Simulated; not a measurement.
# MoGe (triplet): PBE, r2SCAN, PBE0, B3LYP, wB97X-V over vertical spin and charge gaps, def2-TZVPP

Aim: run MoGe (triplet) with these functionals over vertical spin and charge gaps, and hold them against the top wave-function level at the same points.

The runs use an electronic-structure code, Gaussian basis; def2-TZVPP, all electrons in the functionals.

To be run: PBE, r2SCAN, PBE0, B3LYP, wB97X-V, at charge 0, triplet; charge 0, singlet; charge 0, quintet; charge 1, doublet; charge 1, quartet (not every functional at every point).

12 further runs of the same task are left out: 9 for a known fault of the program, 3 set aside as unsound or not needed.

### Step 1. The system

The geometry is a PBE0/def2-TZVP stationary point (not a proven minimum). No spin-orbit coupling is included. Elements past krypton take def2 core potentials. The filled d shell of Ge may be among the frozen orbitals whatever the setting's name suggests; the logs give the count.

2 atoms, charge 0, spin multiplicity 3.

Atoms are counted from 1 here; the program's logs count them from 0.

Bond lengths: Mo1–Ge2 2.316 Å.

No dispersion term is added; wB97X-V holds VV10 nonlocal correlation. B3LYP takes the VWN-RPA correlation.

The geometry shown and the zero of energy belong to the point charge 0, triplet. The yardstick, UCCSD(T), and other wave-function levels (R restricted, U unrestricted, valence and pair active spaces) come from earlier runs.

### Step 2. PBE, charge 0, triplet

in.yaml reads:

```yaml
crystal:
  periodic: [false, false, false]
  atoms:
    - {symbol: Mo, position_ang: [0.000000, 0.000000, 0.000000]}
    - {symbol: Ge, position_ang: [0.000000, 0.000000, 2.316000]}
basis:
  gaussian: {orbitals: def2-TZVPP}
magnetization: {spin_polarized: true, initial_magnetization: 2}
hamiltonian: {xc: {name: PBE}}
output: {orbitals: {seedname: orbitals}}
```

Launch:

```sh
$ dft run in.yaml --threads 2 --pin off --events-out ev --progress --plain --max-ram 23808MiB --backend cuda --devices 0, --max-vram 18GiB
```

What it wrote (excerpt; [...] marks lines left out):

```text
Functional definition: PBE
  name "PBE"
  cite "Perdew, Burke & Ernzerhof, Phys. Rev. Lett. 77, 3865 (1996) doi:10.1103/PhysRevLett.77.3865"
  parent pbe
[...]
657 factors; their error is unknown
[...]
mean field -58362.88300531 eV, -2144.7963906622 hartree, gradient 2.0e-6 eV, S^2 2.948257; 17 other end points of the search recorded, 0 dependent functions left out
reference -58362.88303940 eV, -2144.7963919152 hartree; 24, 22 occupied and 80, 82 virtual orbitals, 657 factors
Total energy: -58362.88303940 eV, -2144.7963919152 hartree
```

Run time: 8 s. Hardware: 1 × H100 (card shared with other runs) with 2 threads of AMD EPYC 7R13, shared host; peak host memory 0.8 GiB.

From the report: ⟨S²⟩ of the determinant 2.948 (pure triplet: 2.00). The determinant is far from a pure spin state, so its energy mixes those of several spin states (harmless only where they are near-degenerate, as at dissociation).

### Step 3. PBE, charge 0, singlet

Edit in.yaml of step 2 so:

```diff
@@ -7,3 +7,3 @@
   gaussian: {orbitals: def2-TZVPP}
-magnetization: {spin_polarized: true, initial_magnetization: 2}
+magnetization: {spin_polarized: true, initial_magnetization: 0}
 hamiltonian: {xc: {name: PBE}}
```

Launch:

```sh
$ dft run in.yaml --threads 1 --pin off --events-out ev --progress --plain --max-ram 3968MiB --backend cpu
```

What it wrote (excerpt; [...] marks lines left out):

```text
Functional definition: PBE
  name "PBE"
  cite "Perdew, Burke & Ernzerhof, Phys. Rev. Lett. 77, 3865 (1996) doi:10.1103/PhysRevLett.77.3865"
  parent pbe
[...]
657 factors; their error is unknown
[...]
mean field -58362.51680025 eV, -2144.7829328743 hartree, gradient 2.0e-6 eV, S^2 1.502697; 24 other end points of the search recorded, 0 dependent functions left out
reference -58362.51683272 eV, -2144.7829340676 hartree; 23, 23 occupied and 81, 81 virtual orbitals, 657 factors
Total energy: -58362.51683272 eV, -2144.7829340676 hartree
```

It took 66 s on 1 thread of AMD EPYC 7R13, shared host; peak memory 0.27 GiB.

From the report: ⟨S²⟩ of the determinant 1.503 (pure singlet: 0.00). The determinant is far from a pure spin state, so its energy mixes those of several spin states (harmless only where they are near-degenerate, as at dissociation).

From charge 0, triplet: +8.4 kcal/mol.

### Step 4. PBE, charge 0, quintet

Edit in.yaml of step 3 so:

```diff
@@ -7,3 +7,3 @@
   gaussian: {orbitals: def2-TZVPP}
-magnetization: {spin_polarized: true, initial_magnetization: 0}
+magnetization: {spin_polarized: true, initial_magnetization: 4}
 hamiltonian: {xc: {name: PBE}}
```

Launch:

```sh
$ dft run in.yaml --threads 2 --pin off --events-out ev --progress --plain --max-ram 23808MiB --backend cuda --devices 0, --max-vram 18GiB
```

What it wrote (excerpt; [...] marks lines left out):

```text
Functional definition: PBE
  name "PBE"
  cite "Perdew, Burke & Ernzerhof, Phys. Rev. Lett. 77, 3865 (1996) doi:10.1103/PhysRevLett.77.3865"
  parent pbe
[...]
657 factors; their error is unknown
[...]
mean field -58363.30221378 eV, -2144.8117962892 hartree, gradient 6.9e-6 eV, S^2 6.200367; 11 other end points of the search recorded, 0 dependent functions left out
reference -58363.30224807 eV, -2144.8117975494 hartree; 25, 21 occupied and 79, 83 virtual orbitals, 657 factors
Total energy: -58363.30224807 eV, -2144.8117975494 hartree
```

Run time: 5.5 s. Hardware: 1 × H100 (card shared with other runs) with 2 threads of AMD EPYC 7R13, shared host; peak host memory 0.8 GiB.

From the report: ⟨S²⟩ of the determinant 6.200 (pure quintet: 6.00).

From charge 0, triplet: -9.7 kcal/mol.

### Step 5. PBE, charge 1, doublet

Edit in.yaml of step 4 so:

```diff
@@ -7,3 +7,4 @@
   gaussian: {orbitals: def2-TZVPP}
-magnetization: {spin_polarized: true, initial_magnetization: 4}
+total_charge: 1
+magnetization: {spin_polarized: true, initial_magnetization: 1}
 hamiltonian: {xc: {name: PBE}}
```

The command is unchanged.

What it wrote (excerpt; [...] marks lines left out):

```text
Functional definition: PBE
  name "PBE"
  cite "Perdew, Burke & Ernzerhof, Phys. Rev. Lett. 77, 3865 (1996) doi:10.1103/PhysRevLett.77.3865"
  parent pbe
[...]
657 factors; their error is unknown
[...]
mean field -58355.52454937 eV, -2144.5259723941 hartree, gradient 9.7e-6 eV, S^2 1.889140; 28 other end points of the search recorded, 0 dependent functions left out
reference -58355.52458726 eV, -2144.5259737867 hartree; 23, 22 occupied and 81, 82 virtual orbitals, 657 factors
Total energy: -58355.52458726 eV, -2144.5259737867 hartree
```

Wall time 75 s (1 × H100 (card shared with other runs) with 2 threads of AMD EPYC 7R13, shared host); peak host memory 0.81 GiB.

From the report: ⟨S²⟩ of the determinant 1.889 (pure doublet: 0.75). The determinant is far from a pure spin state, so its energy mixes those of several spin states (harmless only where they are near-degenerate, as at dissociation).

From charge 0, triplet: +169.7 kcal/mol.

### Step 6. PBE, charge 1, quartet

Edit in.yaml of step 5 so:

```diff
@@ -8,3 +8,3 @@
 total_charge: 1
-magnetization: {spin_polarized: true, initial_magnetization: 1}
+magnetization: {spin_polarized: true, initial_magnetization: 3}
 hamiltonian: {xc: {name: PBE}}
```

Launched as before.

What it wrote (excerpt; [...] marks lines left out):

```text
Functional definition: PBE
  name "PBE"
  cite "Perdew, Burke & Ernzerhof, Phys. Rev. Lett. 77, 3865 (1996) doi:10.1103/PhysRevLett.77.3865"
  parent pbe
[...]
657 factors; their error is unknown
[...]
mean field -58355.94190639 eV, -2144.5413099818 hartree, gradient 8.6e-6 eV, S^2 4.160337; 12 other end points of the search recorded, 0 dependent functions left out
reference -58355.94194415 eV, -2144.5413113695 hartree; 24, 21 occupied and 80, 83 virtual orbitals, 657 factors
Total energy: -58355.94194415 eV, -2144.5413113695 hartree
```

It took 6 s on 1 × H100 (card shared with other runs) with 2 threads of AMD EPYC 7R13, shared host; peak host memory 0.81 GiB.

From the report: ⟨S²⟩ of the determinant 4.160 (pure quartet: 3.75).

From charge 0, triplet: +160.1 kcal/mol.

### Step 7. r2SCAN, charge 0, triplet

in.yaml reads:

```yaml
crystal:
  periodic: [false, false, false]
  atoms:
    - {symbol: Mo, position_ang: [0.000000, 0.000000, 0.000000]}
    - {symbol: Ge, position_ang: [0.000000, 0.000000, 2.316000]}
basis:
  gaussian: {orbitals: def2-TZVPP}
magnetization: {spin_polarized: true, initial_magnetization: 2}
hamiltonian: {xc: {name: r2SCAN}}
```

Same command.

What it wrote (excerpt; [...] marks lines left out):

```text
Functional definition: r2SCAN
  name "r2SCAN"
  cite "Furness, Kaplan, Ning, Perdew & Sun, J. Phys. Chem. Lett. 11, 8208 (2020) doi:10.1021/acs.jpclett.0c02405"
  cite "Furness, Kaplan, Ning, Perdew & Sun, J. Phys. Chem. Lett. 11, 9248 (2020) doi:10.1021/acs.jpclett.0c03077"
  parent r2scan
[...]
657 factors; their error is unknown
[...]
mean field -58371.33200843 eV, -2145.1068858000 hartree, gradient 5.2e-6 eV, S^2 3.793750; 20 other end points of the search recorded, 0 dependent functions left out
reference -58371.33203027 eV, -2145.1068866026 hartree; 24, 22 occupied and 80, 82 virtual orbitals, 657 factors
Total energy: -58371.33203027 eV, -2145.1068866026 hartree
```

It took 11 s on 1 × H100 (card shared with other runs) with 2 threads of AMD EPYC 7R13, shared host; peak host memory 0.84 GiB.

From the report: ⟨S²⟩ of the determinant 3.794 (pure triplet: 2.00). The determinant is far from a pure spin state, so its energy mixes those of several spin states (harmless only where they are near-degenerate, as at dissociation).

### Step 8. r2SCAN, charge 0, singlet

Edit in.yaml of step 7 so:

```diff
@@ -7,3 +7,3 @@
   gaussian: {orbitals: def2-TZVPP}
-magnetization: {spin_polarized: true, initial_magnetization: 2}
+magnetization: {spin_polarized: true, initial_magnetization: 0}
 hamiltonian: {xc: {name: r2SCAN}}
```

Launch:

```sh
$ dft run in.yaml --threads 1 --pin off --events-out ev --progress --plain --max-ram 3968MiB --backend cpu
```

What it wrote (excerpt; [...] marks lines left out):

```text
Functional definition: r2SCAN
  name "r2SCAN"
  cite "Furness, Kaplan, Ning, Perdew & Sun, J. Phys. Chem. Lett. 11, 8208 (2020) doi:10.1021/acs.jpclett.0c02405"
  cite "Furness, Kaplan, Ning, Perdew & Sun, J. Phys. Chem. Lett. 11, 9248 (2020) doi:10.1021/acs.jpclett.0c03077"
  parent r2scan
[...]
657 factors; their error is unknown
[...]
mean field -58370.73113042 eV, -2145.0848039405 hartree, gradient 2.2e-6 eV, S^2 1.678125; 6 other end points of the search recorded, 0 dependent functions left out
reference -58370.73115069 eV, -2145.0848046853 hartree; 23, 23 occupied and 81, 81 virtual orbitals, 657 factors
Total energy: -58370.73115069 eV, -2145.0848046853 hartree
```

Wall time 3.7 min (1 thread of AMD EPYC 7R13, shared host); peak memory 0.3 GiB.

From the report: ⟨S²⟩ of the determinant 1.678 (pure singlet: 0.00). The determinant is far from a pure spin state, so its energy mixes those of several spin states (harmless only where they are near-degenerate, as at dissociation).

From charge 0, triplet: +13.9 kcal/mol.

### Step 9. r2SCAN, charge 0, quintet

Edit in.yaml of step 8 so:

```diff
@@ -7,3 +7,4 @@
   gaussian: {orbitals: def2-TZVPP}
-magnetization: {spin_polarized: true, initial_magnetization: 0}
+magnetization: {spin_polarized: true, initial_magnetization: 4}
 hamiltonian: {xc: {name: r2SCAN}}
+output: {forces: true}
```

Launch:

```sh
$ dft run in.yaml --threads 2 --pin off --events-out ev --progress --plain --max-ram 23808MiB --backend cuda --devices 0, --max-vram 18GiB
```

What it wrote (excerpt; [...] marks lines left out):

```text
Functional definition: r2SCAN
  name "r2SCAN"
  cite "Furness, Kaplan, Ning, Perdew & Sun, J. Phys. Chem. Lett. 11, 8208 (2020) doi:10.1021/acs.jpclett.0c02405"
  cite "Furness, Kaplan, Ning, Perdew & Sun, J. Phys. Chem. Lett. 11, 9248 (2020) doi:10.1021/acs.jpclett.0c03077"
  parent r2scan
[...]
657 factors; their error is unknown
[...]
mean field -58371.84995241 eV, -2145.1259198900 hartree, gradient 9.0e-6 eV, S^2 6.623100; 19 other end points of the search recorded, 0 dependent functions left out
[...]
reference -58371.84997351 eV, -2145.1259206654 hartree; 25, 21 occupied and 79, 83 virtual orbitals, 657 factors
Total energy: -58371.84997351 eV, -2145.1259206654 hartree
Atom 0 at     0.000000     0.000000     0.000000 Å, force     0.000001     0.000000    -1.083578 eV/Å
Atom 1 at     0.000000     0.000000     2.316000 Å, force    -0.000001    -0.000000     1.083578 eV/Å
Dipole moment:     0.026394    -0.106512    -0.519429 e Å
```

It took 11 s on 1 × H100 (card shared with other runs) with 2 threads of AMD EPYC 7R13, shared host; peak host memory 0.84 GiB.

From the report: ⟨S²⟩ of the determinant 6.623 (pure quintet: 6.00). The determinant is far from a pure spin state, so its energy mixes those of several spin states (harmless only where they are near-degenerate, as at dissociation).

From charge 0, triplet: -11.9 kcal/mol.

### Step 10. r2SCAN, charge 1, doublet

Edit in.yaml of step 9 so:

```diff
@@ -7,3 +7,4 @@
   gaussian: {orbitals: def2-TZVPP}
-magnetization: {spin_polarized: true, initial_magnetization: 4}
+total_charge: 1
+magnetization: {spin_polarized: true, initial_magnetization: 1}
 hamiltonian: {xc: {name: r2SCAN}}
```

Same command.

What it wrote (excerpt; [...] marks lines left out):

```text
Functional definition: r2SCAN
  name "r2SCAN"
  cite "Furness, Kaplan, Ning, Perdew & Sun, J. Phys. Chem. Lett. 11, 8208 (2020) doi:10.1021/acs.jpclett.0c02405"
  cite "Furness, Kaplan, Ning, Perdew & Sun, J. Phys. Chem. Lett. 11, 9248 (2020) doi:10.1021/acs.jpclett.0c03077"
  parent r2scan
[...]
657 factors; their error is unknown
[...]
mean field -58363.83710218 eV, -2144.8314530755 hartree, gradient 2.9e-6 eV, S^2 2.133508; 27 other end points of the search recorded, 0 dependent functions left out
[...]
reference -58363.83711641 eV, -2144.8314535983 hartree; 23, 22 occupied and 81, 82 virtual orbitals, 657 factors
Total energy: -58363.83711641 eV, -2144.8314535983 hartree
Atom 0 at     0.000000     0.000000     0.000000 Å, force    -0.000004     0.000038     0.120124 eV/Å
Atom 1 at     0.000000     0.000000     2.316000 Å, force     0.000004    -0.000038    -0.120124 eV/Å
Dipole moment:     0.067931     0.006189    -0.672405 e Å
```

It took 44 s on 1 × H100 (card shared with other runs) with 2 threads of AMD EPYC 7R13, shared host; peak host memory 0.84 GiB.

From the report: ⟨S²⟩ of the determinant 2.134 (pure doublet: 0.75). The determinant is far from a pure spin state, so its energy mixes those of several spin states (harmless only where they are near-degenerate, as at dissociation).

From charge 0, triplet: +172.8 kcal/mol.

[end of part 1 of 3]
